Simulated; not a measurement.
# Si: Cu on a Si site, part 3 of 3

What does Cu on a Si site do to the electrons of Si (P6_3/mmc host)? The defect is relaxed in a supercell and its densities are compared with the perfect crystal's.

DFT PBE, scalar-relativistic, plane waves, PAW. Earlier steps stand in the parts before.

## 5. Energy-resolved densities of the defect cell

input.yaml

```yaml
crystal:
  lattice:
    - [7.5896, 0.0, 0.0]
    - [-3.7948, 6.572786, 0.0]
    - [0.0, 0.0, 12.7099]
  atoms:
    - { symbol: Cu, position: [0.000707798, -0.0011738363, 0.4089015271], spin: 0.05 }
    - { symbol: Si, position: [0.0020562387, 0.5007870729, 0.4065213871] }
    - { symbol: Si, position: [0.499669742, -0.0014551206, 0.4064980579] }
    - { symbol: Si, position: [0.4996337568, 0.5008811339, 0.4066754753] }
    - { symbol: Si, position: [0.0003032351, 0.0002354916, 0.907694381] }
    - { symbol: Si, position: [0.0001921379, 0.5001595007, 0.9072459672], spin: 0.01 }
    - { symbol: Si, position: [0.5004048235, 0.0004163065, 0.9071817039], spin: 0.01 }
    - { symbol: Si, position: [0.5004105642, 0.500232923, 0.9073139031], spin: 0.01 }
    - { symbol: Si, position: [0.0003066056, -0.0006752484, 0.0926766624] }
    - { symbol: Si, position: [0.0004463427, 0.4996365728, 0.0930229144], spin: 0.01 }
    - { symbol: Si, position: [0.5004985716, -0.0002847161, 0.0929483606], spin: 0.01 }
    - { symbol: Si, position: [0.5000128395, 0.4998844235, 0.0931694613], spin: 0.01 }
    - { symbol: Si, position: [5.82815e-05, 0.0018740373, 0.5903239671], spin: 0.07 }
    - { symbol: Si, position: [0.0002039435, 0.5013580045, 0.5916913368] }
    - { symbol: Si, position: [0.4997324267, 0.0004961145, 0.591686275] }
    - { symbol: Si, position: [0.5008895931, 0.5007949281, 0.5918247815] }
    - { symbol: Si, position: [0.1627347248, 0.3246343862, 0.3453656752], spin: 0.01 }
    - { symbol: Si, position: [0.1637579312, 0.8367676561, 0.344529534], spin: 0.01 }
    - { symbol: Si, position: [0.6671108565, 0.3336132579, 0.3439572204] }
    - { symbol: Si, position: [0.6751270849, 0.8373441643, 0.3451938712], spin: 0.01 }
    - { symbol: Si, position: [0.3332018375, 0.1668015587, 0.8434418302], spin: 0.01 }
    - { symbol: Si, position: [0.3336812567, 0.6669382212, 0.8434890818] }
    - { symbol: Si, position: [0.8338808561, 0.1667654711, 0.8434385157], spin: 0.01 }
    - { symbol: Si, position: [0.8339246239, 0.6674477619, 0.8434402627], spin: 0.01 }
    - { symbol: Si, position: [0.1667339933, 0.3327340227, 0.1578695363], spin: 0.01 }
    - { symbol: Si, position: [0.1674012313, 0.8327504041, 0.1576017917], spin: 0.01 }
    - { symbol: Si, position: [0.6668813325, 0.3331954759, 0.1565258645] }
    - { symbol: Si, position: [0.6668363218, 0.8329924773, 0.1578959401], spin: 0.01 }
    - { symbol: Si, position: [0.3321674996, 0.1668455389, 0.6550533265], spin: 0.01 }
    - { symbol: Si, position: [0.3336373699, 0.6671203646, 0.6558357936] }
    - { symbol: Si, position: [0.8337089802, 0.1673916709, 0.6551268739], spin: 0.01 }
    - { symbol: Si, position: [0.8347913542, 0.6697940467, 0.6550461953], spin: 0.01 }
magnetization:
  spin_polarized: true
basis:
  ecutwfc: 420
  fft_grid_basis: typed
kpoints:
  mp_grid: { grid: [3, 3, 1] }
hamiltonian:
  xc: pbe
  pseudopotentials: { kind: paw }
scf:
  occupations: { method: gaussian, width: 0.05 }
  n_extra_bands: 12
output:
  forces: true
  stress: false
  eigenvalues: true
  bader: false
  write_density: false
  volumetric_format: npy
  populations: true
  band_densities:
    - { e_range: [-0.25, 0.25] }
    - { e_range: [-1.2, 0.0] }
    - { e_range: [0.0, 1.2] }
  dos:
    e_range: [-30, 8]
    de: 0.02
    method: { smearing: { sigma: 0.03, scheme: gaussian } }
    projected: { site_lists: { Cu: [Cu], Si: [Si] } }
checkpoint:
  read: start.run
  write: ck
  compress: false
  write_wavefunctions: false
  write_every: 100000
```

On the command line:

```bash
$ dft run input.yaml --threads 4 --pin off --max-ram 10240MiB --backend cpu --events-out ev --progress --plain --runs-dir out
```

The log of the run (excerpt; [...] marks lines left out):

```text
Warning: the band count 84 (scf.n_extra_bands) hosts the net moment |M| = 0.3000 μB (N_el = 143) but caps the reachable moment at 2·n_bands − N_el = 25.0000 μB, below the 104 bands that the automatic rule leaves for it — a moment growing past the seed, or the majority channel's smearing [...]
Warning: checkpoint.read: spin seed differs: saved 4495ac8e54e4…, current 9b69fe6e1ee2…; the loaded state replaces the seed-built initial guess (but the starting_ns of a DFT+U solve that opens without the state's occupation matrices), so the run may converge into the producing seed's [...]
Warning: RAYON_NUM_THREADS=4 ignored (pool sized by the plan → 4); use --threads N
[...]
    20     Si      3.9640     0.0295
    21     Si      3.9688     0.0016
    22     Si      3.9639     0.0289
    23     Si      3.9641     0.0299
    24     Si      3.9584     0.0281
    25     Si      3.9582     0.0270
    26     Si      3.9666     0.0014
    27     Si      3.9583     0.0277
    28     Si      3.9630     0.0050
    29     Si      3.9626     0.0035
    30     Si      3.9628     0.0049
    31     Si      3.9631     0.0050
  spilling = 0.009361 (of n_electrons = 143.000000)
--- Band densities, each state counted as filled ---
  window                                       electrons  max residual (eV)  cut levels
  e_range: [-0.25, 0.25]             1.111111 + 1.111111             2.4e-4           0
  e_range: [-1.2, 0]                 6.222222 + 5.333333             4.8e-6           0
  e_range: [0, 1.2]                  2.333333 + 3.222222             2.4e-4           0
```

Run time: 19 s. Hardware: 4 threads of Arm Neoverse V2, shared host; peak memory 1.5 GiB.

A state near the Fermi level.

- The state is partly localised: about 35 % lies on the atoms within 3.2 Å of the site, which are 15 % of all atoms; the largest shares are on one Si atom 2.3 Å from the site (15 %) and the Cu atom at the site (10 %).
- Its character is Si 3p (90 %).
- The perfect supercell's gap is 0.6 eV at this level.

## 6. The defect with charge -1

input.yaml

```yaml
crystal:
  lattice:
    - [7.5896, 0.0, 0.0]
    - [-3.7948, 6.572786, 0.0]
    - [0.0, 0.0, 12.7099]
  atoms:
    - { symbol: Cu, position: [0.000707798, -0.0011738363, 0.4089015271], spin: 0.05 }
    - { symbol: Si, position: [0.0020562387, 0.5007870729, 0.4065213871] }
    - { symbol: Si, position: [0.499669742, -0.0014551206, 0.4064980579] }
    - { symbol: Si, position: [0.4996337568, 0.5008811339, 0.4066754753] }
    - { symbol: Si, position: [0.0003032351, 0.0002354916, 0.907694381] }
    - { symbol: Si, position: [0.0001921379, 0.5001595007, 0.9072459672] }
    - { symbol: Si, position: [0.5004048235, 0.0004163065, 0.9071817039] }
    - { symbol: Si, position: [0.5004105642, 0.500232923, 0.9073139031] }
    - { symbol: Si, position: [0.0003066056, -0.0006752484, 0.0926766624] }
    - { symbol: Si, position: [0.0004463427, 0.4996365728, 0.0930229144] }
    - { symbol: Si, position: [0.5004985716, -0.0002847161, 0.0929483606] }
    - { symbol: Si, position: [0.5000128395, 0.4998844235, 0.0931694613] }
    - { symbol: Si, position: [5.82815e-05, 0.0018740373, 0.5903239671], spin: 0.07 }
    - { symbol: Si, position: [0.0002039435, 0.5013580045, 0.5916913368] }
    - { symbol: Si, position: [0.4997324267, 0.0004961145, 0.591686275] }
    - { symbol: Si, position: [0.5008895931, 0.5007949281, 0.5918247815] }
    - { symbol: Si, position: [0.1627347248, 0.3246343862, 0.3453656752], spin: 0.2 }
    - { symbol: Si, position: [0.1637579312, 0.8367676561, 0.344529534], spin: 0.2 }
    - { symbol: Si, position: [0.6671108565, 0.3336132579, 0.3439572204] }
    - { symbol: Si, position: [0.6751270849, 0.8373441643, 0.3451938712], spin: 0.2 }
    - { symbol: Si, position: [0.3332018375, 0.1668015587, 0.8434418302] }
    - { symbol: Si, position: [0.3336812567, 0.6669382212, 0.8434890818] }
    - { symbol: Si, position: [0.8338808561, 0.1667654711, 0.8434385157] }
    - { symbol: Si, position: [0.8339246239, 0.6674477619, 0.8434402627] }
    - { symbol: Si, position: [0.1667339933, 0.3327340227, 0.1578695363] }
    - { symbol: Si, position: [0.1674012313, 0.8327504041, 0.1576017917] }
    - { symbol: Si, position: [0.6668813325, 0.3331954759, 0.1565258645] }
    - { symbol: Si, position: [0.6668363218, 0.8329924773, 0.1578959401] }
    - { symbol: Si, position: [0.3321674996, 0.1668455389, 0.6550533265] }
    - { symbol: Si, position: [0.3336373699, 0.6671203646, 0.6558357936] }
    - { symbol: Si, position: [0.8337089802, 0.1673916709, 0.6551268739] }
    - { symbol: Si, position: [0.8347913542, 0.6697940467, 0.6550461953] }
magnetization:
  spin_polarized: true
total_charge: -1
basis:
  ecutwfc: 420
  fft_grid_basis: typed
kpoints:
  mp_grid: { grid: [3, 3, 1] }
hamiltonian:
  xc: pbe
  pseudopotentials: { kind: paw }
scf:
  occupations: { method: gaussian, width: 0.05 }
output:
  forces: true
  stress: false
  eigenvalues: true
  bader: true
  write_density: true
  volumetric_format: npy
  populations: true
```

On the command line:

```bash
$ dft run input.yaml --threads 4 --pin off --max-ram 10240MiB --backend cpu --events-out ev --progress --plain --runs-dir out
```

The log of the run (excerpt; [...] marks lines left out):

```text
Warning: RAYON_NUM_THREADS=4 ignored (pool sized by the plan → 4); use --threads N
[...]
Pseudopotentials: kind: paw
Pseudopotential: Cu, paw, valence charge 19, recommended cutoff 420 eV (normal), Cu.paw
Pseudopotential: Si, paw, valence charge 4, recommended cutoff 420 eV (normal), Si.paw
Functional definition: PBE
[...]
Crystal: 32 atoms, lattice volume = 634.031 Å³
Basis set: ecut = 420 eV, 12427 PW (Γ), exchange–correlation on 108×108×180 points (8 copies of the dense FFT grid, shifted against one another)
[...]
WARN: the starting moments were not kept: the SCF closed with an absolute magnetisation of 1.9e-5 μB, where they sum to 0.72 μB in size (5 sites). That is at most 0.1 of that sum. Measured as dr2_m measures the in/out step, that magnetisation stands 7.0e-12 eV from none, at or under the [...]
    18     Si     -0.0508     0.0042     0.0000
    19     Si      0.1067     0.0041     0.0000
    20     Si     -0.0606     0.0015     0.0000
    21     Si     -0.0569     0.0037     0.0000
    22     Si     -0.0601     0.0016     0.0000
    23     Si     -0.0609     0.0015     0.0000
    24     Si     -0.0521     0.0005     0.0000
    25     Si     -0.0519     0.0003     0.0000
    26     Si     -0.0517     0.0029     0.0000
    27     Si     -0.0517     0.0005     0.0000
    28     Si     -0.0676     0.0045     0.0000
    29     Si     -0.0625     0.0053     0.0000
    30     Si     -0.0687     0.0048     0.0000
    31     Si     -0.0668     0.0042     0.0000
  estimated error of the sums over rays = 5.1e-4 e
```

It took 2.7 min on 4 threads of Arm Neoverse V2, shared host; peak memory 1.8 GiB.

## 7. Results

This closing draws on all 3 parts.

| quantity | value |
| --- | --- |
| gap of the perfect supercell on its mesh | 0.60 eV |
| neutral defect | moment 0.70 μB, largest force 0.04 eV/Å |
| charge -1 | moment 0.00 μB, largest force 0.41 eV/Å |

The supercell carries 0.7 μB. The unpaired spin is partly localised: about 50 % lies on the atoms within 3.2 Å of the site, which are 15 % of all atoms; the largest shares are on one Si atom 2.3 Å from the site (20 %) and the Cu atom at the site (15 %). The state is partly localised: about 35 % lies on the atoms within 3.2 Å of the site, which are 15 % of all atoms; the largest shares are on one Si atom 2.3 Å from the site (15 %) and the Cu atom at the site (10 %). Its character is Si 3p (90 %). The supercell is small: defect states overlap with their copies. A semilocal functional narrows the host's gap and tends to spread defect states.
